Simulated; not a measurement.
# MoHO+ (singlet): inputs that go wrong

3 inputs are run for MoHO+ (singlet) as typed; the log has to tell whether the result can be used and what must change.

Program: an electronic-structure code, Gaussian basis. Level of theory: the settings change from run to run. These are calculated values, not measurements.

15 further runs of the same task are left out: 7 that didn't finish, 8 set aside as unsound or not needed. Runs told in other sessions of the task aren't counted.

### 1 The geometry

The geometry is a PBE0/def2-TZVP stationary point (not a proven minimum) of the parent state, kept for this charge and spin. No spin-orbit coupling is included. Elements past krypton take def2 core potentials.

3 atoms, charge 1, spin multiplicity 1.

Atoms are counted from 1 here; the program's logs count them from 0.

Bond lengths: Mo1–O2 1.645 Å, Mo1–H3 1.722 Å. Angles: O2–Mo1–H3 112.1°.

Geometry (Å):

```xyz
3
HMoO
Mo    0.00000   -0.03359    0.22525
O     0.00000    0.10692   -1.41420
H     0.00000    1.49993    1.00789
```

### 2 Attempt 1

File in.yaml:

```yaml
crystal:
  periodic: [false, false, false]
  atoms:
    - {symbol: Mo, position_ang: [0.000000, -0.033589, 0.225249]}
    - {symbol: O, position_ang: [0.000000, 0.106921, -1.414198]}
    - {symbol: H, position_ang: [0.000000, 1.499931, 1.007894]}
basis:
  gaussian: {orbitals: def2-SVP}
total_charge: 1
hamiltonian: {xc: pbe0}
correlation: {active_space: {window: {electrons: 2, orbitals: 2}}}
```

Started as:

```sh
$ dft run in.yaml --threads 1 --pin off --events-out ev --progress --plain --max-ram 2393MiB
```

The program printed:

```text
Error: invalid value for `correlation.active_space`: it starts from restricted Hartree–Fock orbitals; set hamiltonian.xc: hf without magnetization.spin_polarized
```

It took 0.03 s on 1 thread of Arm Neoverse V1, shared host.

What is wrong: The run was refused. An active space is asked on a functional's orbitals. Cure: start from Hartree-Fock.

### 3 Attempt 2

File in.yaml:

```yaml
crystal:
  periodic: [false, false, false]
  atoms:
    - {symbol: Mo, position_ang: [0.000000, -0.033589, 0.225249]}
    - {symbol: O, position_ang: [0.000000, 0.106921, -1.414198]}
    - {symbol: H, position_ang: [0.000000, 1.499931, 1.007894]}
basis:
  gaussian: {orbitals: def2-SVP}
total_charge: 1
correlation: {active_space: {ras: {orbitals: [6, 0, 39], electrons: 32, max_holes: 2, max_particles: 2}, fixed_orbitals: true}}
```

Launched as before.

The program printed:

```text
Functional definition: HF
  name "HF"
  cite "Fock, Z. Phys. 61, 126 (1930) doi:10.1007/BF01340294"
  parent pbe
  exchange = exact_x
  correlation = 0
512 factors; integrals over basis functions are off by at most 9.5e-4 eV
mean field evaluation 1: about -3865.9855 eV, gradient 7.8e1 eV
mean field evaluation 2: about -3865.9949 eV, gradient 7.8e1 eV
mean field evaluation 4: about -3878.2012 eV, gradient 6.8e0 eV
mean field evaluation 8: about -3878.4645 eV, gradient 6.0e-1 eV
mean field evaluation 16: about -3878.4801 eV, gradient 2.5e-6 eV
mean field evaluation 32: about -3877.8098 eV, gradient 2.8e-1 eV
mean field evaluation 64: about -3878.0159 eV, gradient 8.4e0 eV
mean field evaluation 96: about -3877.7222 eV, gradient 4.5e0 eV
mean field -3878.48007830 eV, -142.5315139491 hartree, gradient 2.5e-6 eV, S^2 0.000000; 9 other end points of the search recorded, 0 dependent functions left out
reference -3878.48007830 eV, -142.5315139491 hartree; 11, 11 occupied and 39, 39 virtual orbitals, 512 factors
Error: 32 electrons in 45 orbitals form no window around the highest filled level of the reference
```

Wall time 0.87 s (1 thread of Arm Neoverse V1, shared host).

What is wrong: The run stopped with an error. The electron count of the restricted space is wrong. Fix: count the correlated electrons again.

### 4 Attempt 3

File in.yaml:

```yaml
crystal:
  periodic: [false, false, false]
  atoms:
    - {symbol: Mo, position_ang: [0.000000, -0.033589, 0.225249]}
    - {symbol: O, position_ang: [0.000000, 0.106921, -1.414198]}
    - {symbol: H, position_ang: [0.000000, 1.499931, 1.007894]}
basis:
  gaussian: {orbitals: def2-TZVPP}
total_charge: 1
magnetization: {spin_polarized: false}
correlation: {method: ccsdtq, electrons: all}
output: {forces: true}
```

The command is unchanged.

The program printed:

```text
Functional definition: HF
  name "HF"
  cite "Fock, Z. Phys. 61, 126 (1930) doi:10.1007/BF01340294"
  parent pbe
  exchange = exact_x
  correlation = 0
1288 factors; integrals over basis functions are off by at most 1.7e-7 eV
mean field evaluation 1: about -3868.5653 eV, gradient 8.4e1 eV
mean field evaluation 2: about -3868.5683 eV, gradient 8.4e1 eV
mean field evaluation 4: about -3881.5683 eV, gradient 9.6e0 eV
mean field evaluation 8: about -3881.9106 eV, gradient 7.2e-1 eV
mean field evaluation 16: about -3881.9339 eV, gradient 1.8e-4 eV
mean field evaluation 32: about -3879.8911 eV, gradient 2.1e1 eV
mean field evaluation 64: about -3881.9339 eV, gradient 1.7e-2 eV
mean field evaluation 96: about -3881.1097 eV, gradient 5.0e0 eV
mean field evaluation 128: about -3881.9117 eV, gradient 4.1e0 eV
mean field evaluation 160: about -3865.5967 eV, gradient 4.1e1 eV
mean field evaluation 192: about -3870.1460 eV, gradient 2.3e1 eV
mean field evaluation 224: about -3868.8735 eV, gradient 1.8e-2 eV
mean field evaluation 256: about -3869.7250 eV, gradient 1.3e0 eV
mean field evaluation 288: about -3872.0282 eV, gradient 2.3e1 eV
mean field evaluation 320: about -3866.4040 eV, gradient 1.2e1 eV
mean field evaluation 352: about -3869.0336 eV, gradient 2.3e1 eV
mean field evaluation 384: about -3876.2000 eV, gradient 1.9e1 eV
mean field -3881.93385905 eV, -142.6584380510 hartree, gradient 4.7e-6 eV, S^2 0.000000; 10 other end points of the search recorded, 0 dependent functions left out; unrestricted orbitals would lower it
determinant -3881.93385905 eV, -142.6584380510 hartree, with singles and doubles -3901.56828643 eV, -143.3799899482 hartree
determinant -3881.25906843 eV, -142.6336399528 hartree, with singles and doubles -3900.79548151 eV, -143.3515898915 hartree
reference -3881.93385905 eV, -142.6584380510 hartree; 11, 11 occupied and 90, 90 virtual orbitals, 1288 factors
Error: the run needs more than the 2.33 GiB of memory given, because the steps of its equations don't fit beside its arrays
refused for memory
```

It took 15 s on 1 thread of Arm Neoverse V1, shared host; peak memory 0.76 GiB.

Diagnosis: The run was refused for memory. The method is too large for the memory allowed. Fix: freeze cores, shrink the basis or take a lower level.

### 5 Summary

```
attempt                     level                ended                                                cause    time
      1      CASSCF(2,2)/def2-SVP              refused  an active space is asked on a functional's orbitals  0.03 s
      2             CISD/def2-SVP  stopped by an error  the electron count of the restricted space is wrong  0.87 s
      3  CCSDTQ on RHF/def2-TZVPP        out of memory       the method is too large for the memory allowed    15 s
```

1 refused, 1 stopped by an error, 1 out of memory.
